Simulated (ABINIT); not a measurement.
# ZrS (Fm-3m) in ABINIT: notebook

Aim: see how the results for ZrS move with the level of theory and the settings. Levels: LDA, PBEsol. Tasks: single point.

All numbers are computed with ABINIT 10.8.3 (patched build); they aren't measurements. Logs are shortened: lines on timing, memory, paths and dates and some standing lists are left out, and cuts for length are marked. The log counts tension as positive stress, the text compression.

## (1) The structure

It takes space group Fm-3m (No. 225, cubic). Conventional cell: a = 5.250 Å, b = 5.250 Å, c = 5.250 Å, α = 90.00°, β = 90.00°, γ = 90.00°. Around Zr (site symmetry m-3m) lie 6 S at 2.62 Å. S (site symmetry m-3m) has 6 Zr at 2.62 Å as nearest neighbours.

## (2) Single point, LDA

Input file run.abi:

```
# Pseudopotentials
pp_dirpath "./"
pseudos "Zr.upf, S.upf"

# Structure
acell 3*1.0 Angstrom
rprim
     0.0000000000     2.6250000000     2.6250000000
     2.6250000000     0.0000000000     2.6250000000
     2.6250000000     2.6250000000     0.0000000000
ntypat 2
znucl 40 16
natom 2
typat 1 2
xred
     0.0000000000     0.0000000000     0.0000000000
     0.5000000000     0.5000000000     0.5000000000

# Plane-wave basis
ecut 26.0

# k points
kptopt 1
ngkpt 7 7 7
nshiftk 1
shiftk 0.0 0.0 0.0

# Exchange and correlation
ixc 7

# Bands and occupations
nband 13
occopt 3
tsmear 0.00183747

# SCF cycle
nstep 100
tolvrs 1.0e-10

# Output
iomode 3
prtwf 0
prteig 0
prtebands 0
prtden 1
prtvha 1
prtvclmb 1
prtpot 1
prtelf 1
```

Potentials or basis: PseudoDojo NC SR LDA v0.4.1 standard.

The run is started by

```
$ abinit run.abi > log 2>&1
```

run.abo:

```text
.Version 10.8.3 of ABINIT
 Symmetries : space group Fm -3 m (#225); Bravais cF (face-center cubic)
================================================================================
 Values of the parameters that define the memory need of the present run
     intxc =       0    ionmov =       0      iscf =       7    lmnmax =       6
     lnmax =       6     mgfft =      36  mpssoang =       3    mqgrid =    3001
     natom =       2  nloc_mem =       1    nspden =       1   nspinor =       1
    nsppol =       1      nsym =      48    n1xccc =    2501    ntypat =       2
    occopt =       3   xclevel =       1
       mpw =        1564          nfft =       46656          nkpt =          20
================================================================================
================================================================================

--------------------------------------------------------------------------------
------------- Echo of variables that govern the present computation ------------
--------------------------------------------------------------------------------
 -outvars: echo values of preprocessed input variables --------
            acell      1.8897261259E+00  1.8897261259E+00  1.8897261259E+00 Bohr
              amu      9.12240000E+01  3.20660000E+01
             ecut      2.60000000E+01 Hartree
              ixc           7
         kptrlatt        7    0    0      0    7    0      0    0    7
          kptrlen      4.91067523E+01
            natom           2
            nband          13
            ngfft          36      36      36
             nkpt          20
            nstep         100
             nsym          48
           ntypat           2
           occopt           3
        prtebands           0
           prteig           0
           prtelf           1
           prtpot           1
         prtvclmb           1
           prtvha           1
            prtwf           0
            rprim      0.0000000000E+00  2.6250000000E+00  2.6250000000E+00
                       2.6250000000E+00  0.0000000000E+00  2.6250000000E+00
                       2.6250000000E+00  2.6250000000E+00  0.0000000000E+00
          spgroup         225
           tolvrs      1.00000000E-10
           tsmear      1.83747000E-03 Hartree
            typat      1  2
           xangst      0.0000000000E+00  0.0000000000E+00  0.0000000000E+00
                       2.6250000000E+00  2.6250000000E+00  2.6250000000E+00
            xcart      0.0000000000E+00  0.0000000000E+00  0.0000000000E+00
                       4.9605310805E+00  4.9605310805E+00  4.9605310805E+00
             xred      0.0000000000E+00  0.0000000000E+00  0.0000000000E+00
                       5.0000000000E-01  5.0000000000E-01  5.0000000000E-01
            znucl       40.00000   16.00000

================================================================================

 chkinp: Checking input parameters for consistency.

================================================================================
== DATASET  1 ==================================================================

--- !DatasetInfo
iteration_state: {dtset: 1, }
dimensions: {natom: 2, nkpt: 20, mband: 13, nsppol: 1, nspinor: 1, nspden: 1, mpw: 1564, }
cutoff_energies: {ecut:  26.0, pawecutdg:  -1.0, }
electrons: {nelect:   1.80000000E+01, charge:   0.00000000E+00, occopt:   3.00000000E+00, tsmear:   1.83747000E-03, }
meta: {optdriver: 0, ionmov: 0, optcell: 0, iscf: 7, paral_kgb: 0, }
...

 Exchange-correlation functional for the present dataset will be:
  LDA: Perdew-Wang 92 LSD fit to Ceperley-Alder data - ixc=7
  J.P.Perdew and Y.Wang, PRB 45, 13244 (1992)

 Real(R)+Recip(G) space primitive vectors, cartesian coordinates (Bohr,Bohr^-1):
 R(1)=  0.0000000  4.9605311  4.9605311  G(1)= -0.1007957  0.1007957  0.1007957
 R(2)=  4.9605311  0.0000000  4.9605311  G(2)=  0.1007957 -0.1007957  0.1007957
 R(3)=  4.9605311  4.9605311  0.0000000  G(3)=  0.1007957  0.1007957 -0.1007957
 Unit cell volume ucvol=  2.4412627E+02 bohr^3
 Angles (23,13,12)=  6.00000000E+01  6.00000000E+01  6.00000000E+01 degrees

 getcut: wavevector=  0.0000  0.0000  0.0000  ngfft=  36  36  36
         ecut(hartree)=     26.000   => boxcut(ratio)=   2.23567

 getcut : COMMENT -
  Note that boxcut > 2.2 ; recall that boxcut=Gcut(box)/Gcut(sphere) = 2
  is sufficient for exact treatment of convolution.
  Such a large boxcut is a waste : you could raise ecut
  e.g. ecut=   32.488407 Hartrees makes boxcut=2

--- Pseudopotential description ------------------------------------------------
- pspini: atom type   1  psp file is ./Zr.upf
12 -1012 2 -1 1584                            pspcod,pspxc,lmax,lloc,mmax
     nproj     2     2     2

- pspini: atom type   2  psp file is ./S.upf
12 -1012 2 -1 1132                            pspcod,pspxc,lmax,lloc,mmax
     nproj     2     2     2

   4.95389241E+02                                ecore*ucvol(ha*bohr**3)
--------------------------------------------------------------------------------

================================================================================

--- !BeginCycle
iteration_state: {dtset: 1, }
solver: {iscf: 7, nstep: 100, nline: 4, wfoptalg: 0, }
tolerances: {tolvrs: 1.00E-10, }
...

     iter   Etot(hartree)      deltaE(h)  residm     vres2
 ETOT  1  -61.823155669385    -6.182E+01 8.416E-02 6.899E+01
 ETOT  2  -61.848528414784    -2.537E-02 4.884E-02 4.038E+01
 ETOT  3  -61.856190763623    -7.662E-03 1.358E-03 2.170E-02
 ETOT  4  -61.856199524590    -8.761E-06 4.847E-04 4.447E-04
 ETOT  5  -61.856199632366    -1.078E-07 7.017E-04 8.056E-05
 ETOT  6  -61.856199647516    -1.515E-08 2.005E-04 2.804E-08
 ETOT  7  -61.856199647573    -5.697E-11 4.374E-04 6.142E-09
 ETOT  8  -61.856199647578    -4.796E-12 8.865E-05 1.736E-10
 ETOT  9  -61.856199647579    -6.040E-13 2.130E-04 7.525E-12

 At SCF step    9       vres2   =  7.52E-12 < tolvrs=  1.00E-10 =>converged.

 Compute ELF
--------------------------------------------------------------------------------

 Compute kinetic energy density

 Compute gradient of the electron density
 Electron Localization Function (ELF) [min:0;max:1]
)     Maximum=    8.6963E-01  at reduced coord.    0.9167    0.9444    0.9444
)     Minimum=    0.0000E+00  at reduced coord.    0.5000    0.5000    0.5000
   Integrated=    9.4084E+01

--------------------------------------------------------------------------------
 End of ELF section

 Cartesian components of stress tensor (hartree/bohr^3)
  sigma(1 1)=  3.45913660E-04  sigma(3 2)=  0.00000000E+00
  sigma(2 2)=  3.45913660E-04  sigma(3 1)=  0.00000000E+00
  sigma(3 3)=  3.45913660E-04  sigma(2 1)=  0.00000000E+00

--- !ResultsGS
iteration_state: {dtset: 1, }
comment   : Summary of ground state results
lattice_vectors:
- [  0.0000000,   4.9605311,   4.9605311, ]
- [  4.9605311,   0.0000000,   4.9605311, ]
- [  4.9605311,   4.9605311,   0.0000000, ]
lattice_lengths: [   7.01525,    7.01525,    7.01525, ]
lattice_angles: [ 60.000,  60.000,  60.000, ] # degrees, (23, 13, 12)
lattice_volume:   2.4412627E+02
convergence: {deltae: -6.040E-13, res2:  7.525E-12, residm:  2.130E-04, diffor: null, }
etotal    :  -6.18561996E+01
entropy   :   0.00000000E+00
fermie    :   4.15845650E-01
cartesian_stress_tensor: # hartree/bohr^3
- [  3.45913660E-04,   0.00000000E+00,   0.00000000E+00, ]
- [  0.00000000E+00,   3.45913660E-04,   0.00000000E+00, ]
- [  0.00000000E+00,   0.00000000E+00,   3.45913660E-04, ]
pressure_GPa:  -1.0177E+01
xred      :
- [  0.0000E+00,   0.0000E+00,   0.0000E+00, Zr]
- [  5.0000E-01,   5.0000E-01,   5.0000E-01,  S]
cartesian_forces: # hartree/bohr
- [ -0.00000000E+00,  -0.00000000E+00,  -0.00000000E+00, ]
- [ -0.00000000E+00,  -0.00000000E+00,  -0.00000000E+00, ]
force_length_stats: {min:   0.00000000E+00, max:   0.00000000E+00, mean:   0.00000000E+00, }
...

 Integrated electronic density in atomic spheres:
 ------------------------------------------------
 Atom  Sphere_radius  Integrated_density
    1        2.00000          8.42974100
    2        2.00000          4.03125717
================================================================================

 ----iterations are completed or convergence reached----

 Mean square residual over all n,k,spin=   88.620E-08; max=  21.296E-05
 reduced coordinates (array xred) for    2 atoms
       0.000000000000      0.000000000000      0.000000000000
       0.500000000000      0.500000000000      0.500000000000
 rms dE/dt=  0.0000E+00; max dE/dt=  0.0000E+00; dE/dt below (all hartree)
    1       0.000000000000      0.000000000000      0.000000000000
    2       0.000000000000      0.000000000000      0.000000000000

 cartesian coordinates (angstrom) at end:
    1      0.00000000000000     0.00000000000000     0.00000000000000
    2      2.62500000000000     2.62500000000000     2.62500000000000

 cartesian forces (hartree/bohr) at end:
    1     -0.00000000000000    -0.00000000000000    -0.00000000000000
    2     -0.00000000000000    -0.00000000000000    -0.00000000000000
 frms,max,avg= 0.0000000E+00 0.0000000E+00   0.000E+00  0.000E+00  0.000E+00 h/b

 cartesian forces (eV/Angstrom) at end:
    1     -0.00000000000000    -0.00000000000000    -0.00000000000000
    2     -0.00000000000000    -0.00000000000000    -0.00000000000000
 frms,max,avg= 0.0000000E+00 0.0000000E+00   0.000E+00  0.000E+00  0.000E+00 e/A
 length scales=  1.889726125908  1.889726125908  1.889726125908 bohr
              =  1.000000000000  1.000000000000  1.000000000000 angstroms
 Fermi (or HOMO) energy (hartree) =   0.41585   Average Vxc (hartree)=  -0.43283
 Eigenvalues (hartree) for nkpt=  20  k points:
 kpt#   1, nband= 13, wtk=  0.00292, kpt=  0.0000  0.0000  0.0000 (reduced coord)
  -1.41710   -0.60852   -0.60852   -0.60852   -0.16211    0.28942    0.28942    0.28942
   0.36632    0.36632    0.36632    0.39056    0.39056
      occupation numbers for kpt#   1
   2.00000    2.00000    2.00000    2.00000    2.00000    2.00000    2.00000    2.00000
   2.00000    2.00000    2.00000    2.00000    2.00000
 prteigrs : prtvol=0 or 1, do not print more k-points.

--- !EnergyTerms
iteration_state     : {dtset: 1, }
comment             : Components of total free energy in Hartree
kinetic             :  1.84477303407348E+01
hartree             :  7.81623303623569E+00
xc                  : -1.32400927504105E+01
Ewald energy        : -4.95005823377455E+01
psp_core            :  2.02923362255427E+00
local_psp           : -3.41260619780188E+01
non_local_psp       :  6.71779759151111E+00
internal            : -6.18557424751389E+01
'-kT*entropy'       : -4.57172439686680E-04
total_energy        : -6.18561996475786E+01
total_energy_eV     : -1.68319294031877E+03
band_energy         : -4.78761411630154E+00
...

 Cartesian components of stress tensor (hartree/bohr^3)
  sigma(1 1)=  3.45913660E-04  sigma(3 2)=  0.00000000E+00
  sigma(2 2)=  3.45913660E-04  sigma(3 1)=  0.00000000E+00
  sigma(3 3)=  3.45913660E-04  sigma(2 1)=  0.00000000E+00

-Cartesian components of stress tensor (GPa)         [Pressure= -1.0177E+01 GPa]
- sigma(1 1)=  1.01771312E+01  sigma(3 2)=  0.00000000E+00
- sigma(2 2)=  1.01771312E+01  sigma(3 1)=  0.00000000E+00
- sigma(3 3)=  1.01771312E+01  sigma(2 1)=  0.00000000E+00

== END DATASET(S) ==============================================================
================================================================================

 -outvars: echo values of variables after computation  --------
            acell      1.8897261259E+00  1.8897261259E+00  1.8897261259E+00 Bohr
           etotal     -6.1856199648E+01
            fcart     -0.0000000000E+00 -0.0000000000E+00 -0.0000000000E+00
                      -0.0000000000E+00 -0.0000000000E+00 -0.0000000000E+00
            rprim      0.0000000000E+00  2.6250000000E+00  2.6250000000E+00
                       2.6250000000E+00  0.0000000000E+00  2.6250000000E+00
                       2.6250000000E+00  2.6250000000E+00  0.0000000000E+00
           strten      3.4591366005E-04  3.4591366005E-04  3.4591366005E-04
                       0.0000000000E+00  0.0000000000E+00  0.0000000000E+00
           xangst      0.0000000000E+00  0.0000000000E+00  0.0000000000E+00
                       2.6250000000E+00  2.6250000000E+00  2.6250000000E+00
             xred      0.0000000000E+00  0.0000000000E+00  0.0000000000E+00
                       5.0000000000E-01  5.0000000000E-01  5.0000000000E-01
 Calculation completed.
```

Wall time 16 s (1 thread of Arm Neoverse V1, shared host); peak memory 0.06 GiB.

What came out:

| Item | Value |
| --- | --- |
| Free energy | -1683.1929 eV |
| Band gap on the k mesh | none (metal or under the smearing width) |
| Valence electrons inside the program's atomic spheres | Zr 8.43; S 4.03 |

Caveat: the cutoff is too short for stress, so the log's stress isn't used.

(Continued in part 2 of 2.)
